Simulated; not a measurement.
# KAlO3 (P1): convergence with k mesh

Aim: find how far k mesh must go before the results for KAlO3 settle, at r2SCAN. This setting moves, with any that are tied to it; all else stays.

Everything below comes from runs of the program. Logs are shortened: lines on timing, memory, paths and dates and some standing lists are left out, and cuts for length are marked.

**1. The cell of the first run**

The typed cell holds 5 atoms: a = 3.867 Å, b = 3.867 Å, c = 3.867 Å, α = 90.00°, β = 90.00°, γ = 90.00°.

The cell comes from a database or a generator and needn't be the stable form of this composition.

The cell isn't the ideal one: atoms moved at random, drawn with an rms of 0.05 Å.

**2. With k mesh 2 × 2 × 2**

input.yaml

```yaml
crystal:
  lattice:
    - [3.867014, 0.0, 0.0]
    - [0.0, 3.867014, 0.0]
    - [0.0, 0.0, 3.867014]
  atoms:
    - { symbol: K, position: [-0.001566, 0.01336, 0.001663] }
    - { symbol: Al, position: [0.494543, 0.513323, 0.51448] }
    - { symbol: O, position: [-0.003342, 0.509862, 0.482178] }
    - { symbol: O, position: [0.482249, 0.005179, 0.486262] }
    - { symbol: O, position: [0.504082, 0.50396, 0.002439] }
hamiltonian:
  xc: r2scan
  pseudopotentials: { kind: paw }
kpoints:
  mp_grid: { grid: [2, 2, 2] }
scf:
  occupations: { method: methfessel_paxton, width: 0.1 }
output:
  forces: true
  stress: true
  eigenvalues: true
```

Potentials or basis: built-in PAW.

Launch:

```console
dft run input.yaml --threads 2 --pin off --max-ram 5632MiB --backend cpu --events-out ev --progress --plain --runs-dir out
```

What it wrote:

```text
Warning: RAYON_NUM_THREADS=2 ignored (pool sized by the plan → 2); use --threads N
Engine: dft, aarch64-unknown-linux-gnu
Pseudopotentials: kind: paw
Pseudopotential: K, paw, valence charge 9, recommended cutoff 500 eV (meta_gga), K.paw
Pseudopotential: Al, paw, valence charge 3, recommended cutoff 500 eV (meta_gga), Al.paw
Pseudopotential: O, paw, valence charge 6, recommended cutoff 500 eV (meta_gga), O.paw
Functional definition: r2SCAN
  parameter k0 = 0.174
  parameter k1 = 0.065
  parameter a1 = 4.9479
  exchange = r2scan_x(k0 = k0, k1 = k1, a1 = a1)
  correlation = r2scan_c
Crystal: 5 atoms, lattice volume = 57.827 Å³
Basis set: ecut = 500 eV, 1419 PW (Γ), exchange–correlation on 120×120×120 points (64 copies of the dense FFT grid, shifted against one another)
Bands: 20, of which v1, the nominal top of the filled ones, is band 15 counted from 1 (14 counted from 0)
Symmetry: 1 space group operations
Space group: P1 (ITA 1), of the structure as read, at distance tolerance 3.9e-5 Å
k-points: 8
Non-local potential: K, projectors of the file, l = 0: 3, l = 1: 2, l = 2: 2
Non-local potential: Al, projectors of the file, l = 0: 2, l = 1: 2, l = 2: 1
Non-local potential: O, projectors of the file, l = 0: 2, l = 1: 2, l = 2: 1
PAW form: soft (Blöchl's): semilocal exchange-correlation on the pseudo side does not see the compensation charge
PAW frozen core: K, regenerated for the run's functional (the file was generated under x = pbe(κ = 0.804, μ = 0.2195149727645171), c = pbe(β = 0.06672455060314922))
PAW frozen core: Al, regenerated for the run's functional (the file was generated under x = pbe(κ = 0.804, μ = 0.2195149727645171), c = pbe(β = 0.06672455060314922))
PAW frozen core: O, regenerated for the run's functional (the file was generated under x = pbe(κ = 0.804, μ = 0.2195149727645171), c = pbe(β = 0.06672455060314922))
PAW one-centre angular grid: K, 302 points (default); XC on 160 Gauss nodes
PAW one-centre angular grid: Al, 302 points (default); XC on 160 Gauss nodes
PAW one-centre angular grid: O, 302 points (default); XC on 160 Gauss nodes
Initial density: superposition of atomic densities (neutral atoms: chi_scale 0, normalization atom), corrected by the library's trained network
Initial wavefunctions: pseudopotential atomic-orbital guess
Functional: x = r2scan, c = r2scan; τ floored in thin density (d = 2e-4 eV/Å³)
SCF iter   1: F=—  HF=-3789.656311 eV  |F-HF|=—  |Δ(HF+E_count)|=         —  Δρ=7.00e-3  dr2=1.22e-2  dr2_τ=9.94e-2  ethr=1.77e-3  ⟨swp⟩=7.9  Hψ=921  notcnv=0
preconditioner: auto → Resta (q_TF=auto, 2.446 Å⁻¹)  ε∞=3.5  [insulator: Δε(μ)=0.368 eV  Ē_g=16.229 eV  σ=0.100 eV  W_gap=0.53  n_scr=18 (ndim 8)  ℏωp=25.8 eV  f_vac=0.000  D(μ)=5.77/eV (n_scr^D=80)  ε∞_Penn≈3.5]
SCF iter   2: F=—  HF=-3789.793080 eV  |F-HF|=—  |Δ(HF+E_count)|=   1.37e-1  S|Δr|=    0.00e0  Δρ=4.18e-3  dr2=7.95e-3  dr2_τ=3.47e-4  ethr=4.05e-5  ⟨swp⟩=2.0  Hψ=375  notcnv=0  defer=1
SCF iter   3: F=—  HF=-3789.791686 eV  |F-HF|=—  |Δ(HF+E_count)|=   1.39e-3  S|Δr|=    0.00e0  Δρ=2.17e-3  dr2=1.75e-3  dr2_τ=2.67e-4  ethr=2.65e-5  ⟨swp⟩=2.4  Hψ=246  notcnv=0  defer=1
SCF iter   4: F=—  HF=-3789.792178 eV  |F-HF|=—  |Δ(HF+E_count)|=   4.92e-4  S|Δr|=    0.00e0  Δρ=3.33e-3  dr2=7.42e-3  dr2_τ=5.66e-4  ethr=5.83e-6  ⟨swp⟩=2.1  Hψ=255  notcnv=0  defer=1  recentre
SCF iter   5: F=—  HF=-3789.791407 eV  |F-HF|=—  |Δ(HF+E_count)|=   7.71e-4  S|Δr|=    0.00e0  Δρ=5.98e-4  dr2=1.59e-4  dr2_τ=1.25e-5  ethr=5.83e-6  ⟨swp⟩=2.1  Hψ=209  notcnv=0  defer=1
SCF iter   6: F=—  HF=-3789.791385 eV  |F-HF|=—  |Δ(HF+E_count)|=   2.22e-5  S|Δr|=    0.00e0  Δρ=1.95e-4  dr2=2.41e-5  dr2_τ=9.14e-7  ethr=5.31e-7  ⟨swp⟩=2.0  Hψ=268  notcnv=0  defer=1
SCF iter   7: F=—  HF=-3789.791378 eV  |F-HF|=—  |Δ(HF+E_count)|=   6.21e-6  S|Δr|=    0.00e0  Δρ=1.12e-4  dr2=8.22e-6  dr2_τ=5.47e-7  ethr=8.02e-8  ⟨swp⟩=2.1  Hψ=232  notcnv=0  defer=1
SCF iter   8: F=—  HF=-3789.791377 eV  |F-HF|=—  |Δ(HF+E_count)|=   9.70e-7  S|Δr|=    0.00e0  Δρ=2.75e-5  dr2=3.33e-7  dr2_τ=2.95e-8  ethr=2.74e-8  ⟨swp⟩=1.0  Hψ=159  notcnv=0  defer=1
SCF iter   9: F=-3789.791377 eV  HF=-3789.791377 eV  |F-HF|=9.74e-10  |Δ(HF+E_count)|=   3.66e-8  S|Δr|=    0.00e0  Δρ=4.46e-6  dr2=7.96e-9  dr2_τ=8.63e-10  ethr=3.33e-10  ⟨swp⟩=6.0  Hψ=640  notcnv=0
SCF 1 converged in 9 iterations: F = -3789.791377 eV  dr2 = 7.96e-9
SCF converged after 9 iterations
Stability not checked: this state was not tested for a lower state beside it, because cold or Methfessel-Paxton smearing, or corrected tetrahedra, fill the levels in a way that the test cannot read (fill_not_monotonic; see scf.lower_state_search)
Free energy (F): -3789.791377 eV
Harris-Foulkes:  -3789.791377 eV  (|F-HF|=9.74e-10)
Internal energy: -3789.782347 eV  (E = F + TS)
E sigma→0 (E₀):  -3789.789120 eV
Entropy (-TS):   -0.009030 eV (-1.806 meV/atom)
Fermi energy:    4.811953 eV
Step filling:    the computed levels leave a gap of 0.0172 eV = 0.2 smearing widths at the electron count; against every level under it full and every level over it empty, smearing changes F+E_penalty+E_count by -6.209 meV and its σ→0 estimate by -3.951 meV
--- Per-component energies (eV) ---
  E_band       = -107.498327
  E_kinetic    = 805.358974
  E_local      = -1358.104609  (includes V_loc(G=0)·N_el)
  E_nonlocal   = 163.733069
  E_hartree    = 459.961498
  E_xc         = -390.620551
  E_vxc        = -534.970466  (∫ρ·V_xc dr)
  E_paw        = -1738.932042  (= ΣΔE_a)
  E_vpaw       = -136.837985  (= ΣTr[D̂ρ^β])
  E_aug_tail   = 0.003060  (compensation charges beyond the density's cutoff)
  E_vtau       = 33.396917  (kinetic-family band-sum trace: ∫τ·v_τ [+ j·A + Jᵃ·Aᵃ] dr)
  E_ewald      = -1730.829629
  E_core_change = -0.352116  (= ΣΔE_core)
  E_smearing   = -0.009030  (= −TS)
  E_closure    = 0.000000  (closes the sum)
  Σ components = -3789.791377   (vs F -3789.791377, Δ=0.00e0)
--- Forces (eV/Å), atoms counted from 1 ---
  atom   1  K     -0.10305678    -0.09842700    -0.14887140
  atom   2  Al     0.06015530    -0.28536749    -0.79642348
  atom   3  O     -0.13838585    -0.01208245     0.60714793
  atom   4  O      0.38653413     0.25397735     0.49694683
  atom   5  O     -0.20552897     0.14120596    -0.15974687
  max |Σ_I F_I| component: 9.47e-4 eV/Å
--- Stress (GPa, compression-positive) ---
       -7.638622      -0.128266       0.039077
       -0.128266      -7.457230      -0.167278
        0.039076      -0.167277      -7.374755
  P = ⅓ Tr σ = -7.4902 GPa (-74.902 kbar)
--- Band table (eV; the first three rows and the last of 8) ---
  k-point 0: bands = ["-22.5661", "-13.6860", "-11.8998", "-11.8850", "-5.3900", "-5.3871", "-5.3863", "0.9263", "0.9359", "0.9435", "4.2982", "4.3041", "4.3120", "4.8187", "4.8359", "4.8426", "12.4218", "14.5337", "14.5421", "15.7581"]
  k-point 1: bands = ["-22.5268", "-13.3400", "-12.4856", "-11.8561", "-5.2845", "-5.2836", "-5.1460", "1.0474", "1.0842", "1.4172", "3.0667", "3.7689", "3.8567", "3.9098", "4.4447", "4.4547", "15.2095", "16.0748", "16.1116", "17.4084"]
  k-point 2: bands = ["-22.5267", "-13.3442", "-12.4766", "-11.8631", "-5.2835", "-5.2818", "-5.1466", "1.0288", "1.0736", "1.4494", "3.0720", "3.6950", "3.8632", "3.9992", "4.4373", "4.4439", "15.1965", "16.0455", "16.0756", "17.4086"]
  k-point 7: bands = ["-22.4749", "-12.4624", "-12.4518", "-12.4456", "-5.6606", "-5.6593", "-5.6585", "-1.8718", "2.6285", "2.6326", "2.6425", "3.4795", "3.4981", "5.3799", "5.3886", "5.3919", "15.0837", "15.0874", "15.0999", "18.8648"]
```

Run time: 3 s. Hardware: 2 threads of Arm Neoverse V1, shared host; peak memory 0.39 GiB.

Results:

- Free energy: -3789.7914 eV
- Pressure: -7.5 GPa
- Largest force: 0.848 eV/Å
- Band gap on the k mesh: none (metal or under the smearing width)

**3. With k mesh 3 × 3 × 3**

input.yaml, as its differences from that of step 2:

```diff
@@ -15,3 +15,3 @@
 kpoints:
-  mp_grid: { grid: [2, 2, 2] }
+  mp_grid: { grid: [3, 3, 3] }
 scf:
```

Potentials or basis: built-in PAW.

Launch:

```console
dft run input.yaml --threads 2 --pin off --max-ram 5632MiB --backend cpu --events-out ev --progress --plain --runs-dir out
```

Run time: 4.9 s. Hardware: 2 threads of Arm Neoverse V1, shared host; peak memory 0.41 GiB.

Results:

```
Free energy            : -3789.4371 eV
Pressure               : -5.4 GPa
Largest force          : 0.867 eV/Å
Band gap on the k mesh : none (metal or under the smearing width)
```

**4. With k mesh 4 × 4 × 4**

input.yaml, as its differences from that of step 3:

```diff
@@ -15,3 +15,3 @@
 kpoints:
-  mp_grid: { grid: [3, 3, 3] }
+  mp_grid: { grid: [4, 4, 4] }
 scf:
```

Launch:

```console
dft run input.yaml --threads 2 --pin off --max-ram 5632MiB --backend cpu --events-out ev --progress --plain --runs-dir out
```

It took 8.8 s on 2 threads of Arm Neoverse V1, shared host; peak memory 0.45 GiB.

Results:

| Item | Value |
| --- | --- |
| Free energy | -3789.3187 eV |
| Pressure | -5.2 GPa |
| Largest force | 0.871 eV/Å |
| Band gap on the k mesh | none (metal or under the smearing width) |

**5. With k mesh 5 × 5 × 5**

input.yaml, as its differences from that of step 4:

```diff
@@ -15,3 +15,3 @@
 kpoints:
-  mp_grid: { grid: [4, 4, 4] }
+  mp_grid: { grid: [5, 5, 5] }
 scf:
```

Launch:

```console
dft run input.yaml --threads 2 --pin off --max-ram 5632MiB --backend cpu --events-out ev --progress --plain --runs-dir out
```

Wall time 13 s (2 threads of Arm Neoverse V1, shared host); peak memory 0.48 GiB.

Results:

```
Free energy            : -3789.3444 eV
Pressure               : -5.5 GPa
Largest force          : 0.865 eV/Å
Band gap on the k mesh : none (metal or under the smearing width)
```

**6. With k mesh 6 × 6 × 6**

input.yaml, as its differences from that of step 5:

```diff
@@ -15,3 +15,3 @@
 kpoints:
-  mp_grid: { grid: [5, 5, 5] }
+  mp_grid: { grid: [6, 6, 6] }
 scf:
```

Potentials or basis: built-in PAW.

Launch:

```console
dft run input.yaml --threads 2 --pin off --max-ram 5632MiB --backend cpu --events-out ev --progress --plain --runs-dir out
```

It took 19 s on 2 threads of Arm Neoverse V1, shared host; peak memory 0.52 GiB.

It converged, with:

| Item | Value |
| --- | --- |
| Free energy | -3789.4012 eV |
| Pressure | -5.8 GPa |
| Largest force | 0.858 eV/Å |
| Band gap on the k mesh | none (metal or under the smearing width) |

**7. With k mesh 8 × 8 × 8**

input.yaml, as its differences from that of step 6:

```diff
@@ -15,3 +15,3 @@
 kpoints:
-  mp_grid: { grid: [6, 6, 6] }
+  mp_grid: { grid: [8, 8, 8] }
 scf:
```

Launch:

```console
dft run input.yaml --threads 2 --pin off --max-ram 5632MiB --backend cpu --events-out ev --progress --plain --runs-dir out
```

Wall time 43 s (2 threads of Arm Neoverse V1, shared host); peak memory 0.7 GiB.

It converged, with:

- Free energy: -3789.3870 eV
- Pressure: -5.4 GPa
- Largest force: 0.866 eV/Å
- Band gap on the k mesh: none (metal or under the smearing width)

**8. With k mesh 10 × 10 × 10**

input.yaml, as its differences from that of step 7:

```diff
@@ -15,3 +15,3 @@
 kpoints:
-  mp_grid: { grid: [8, 8, 8] }
+  mp_grid: { grid: [10, 10, 10] }
 scf:
```

Launch:

```console
dft run input.yaml --threads 2 --pin off --max-ram 5632MiB --backend cpu --events-out ev --progress --plain --runs-dir out
```

Wall time 84 s (2 threads of Arm Neoverse V1, shared host); peak memory 0.99 GiB.

It converged, with:

| Property | Result |
| --- | --- |
| Free energy | -3789.3922 eV |
| Pressure | -5.6 GPa |
| Largest force | 0.862 eV/Å |
| Band gap on the k mesh | none (metal or under the smearing width) |

**9. With k mesh 11 × 11 × 11**

input.yaml, as its differences from that of step 8:

```diff
@@ -15,3 +15,3 @@
 kpoints:
-  mp_grid: { grid: [10, 10, 10] }
+  mp_grid: { grid: [11, 11, 11] }
 scf:
```

Potentials or basis: built-in PAW.

Launch:

```console
dft run input.yaml --threads 2 --pin off --max-ram 5632MiB --backend cpu --events-out ev --progress --plain --runs-dir out
```

Wall time 1.9 min (2 threads of Arm Neoverse V1, shared host); peak memory 1.2 GiB.

Results (log left out):

```yaml
Free_energy: -3789.3970 eV
Pressure: -5.5 GPa
Largest_force: 0.862 eV/Å
Band_gap_on_the_k_mesh: none (metal or under the smearing width)
```

**10. The series at a glance**

```csv
k mesh,"energy less the tightest run, at zero smearing (meV/atom)",pressure (GPa),largest force (eV/Å),SCF cycles,CPU time (s),peak memory (GiB)
2 × 2 × 2,-78.37,-7.49,0.848,9,5.8,0.39
3 × 3 × 3,-7.41,-5.39,0.867,11,9.6,0.41
4 × 4 × 4,16.39,-5.15,0.871,13,17,0.45
5 × 5 × 5,10.78,-5.48,0.865,11,25,0.48
6 × 6 × 6,-0.80,-5.77,0.858,10,38,0.52
8 × 8 × 8,2.37,-5.36,0.866,10,86,0.7
10 × 10 × 10,1.20,-5.55,0.862,10,170,0.99
11 × 11 × 11,0.00,-5.53,0.862,10,230,1.2
```

Against the tightest run, the pressure stays within 0.1 GPa from 10 × 10 × 10 on; the largest force stays within 0.005 eV/Å from 5 × 5 × 5 on. Not settled before the last step: the energy (to 1 meV/atom). Meshes of other sizes hit other points, so gaps and Fermi surfaces needn't settle smoothly. The tightest run that finished is the yardstick and may itself not be fully converged.

Caveats: the PAW data sets come from PBE, with cores solved anew for the run's functional, which leaves a small shift of forces and pressure.
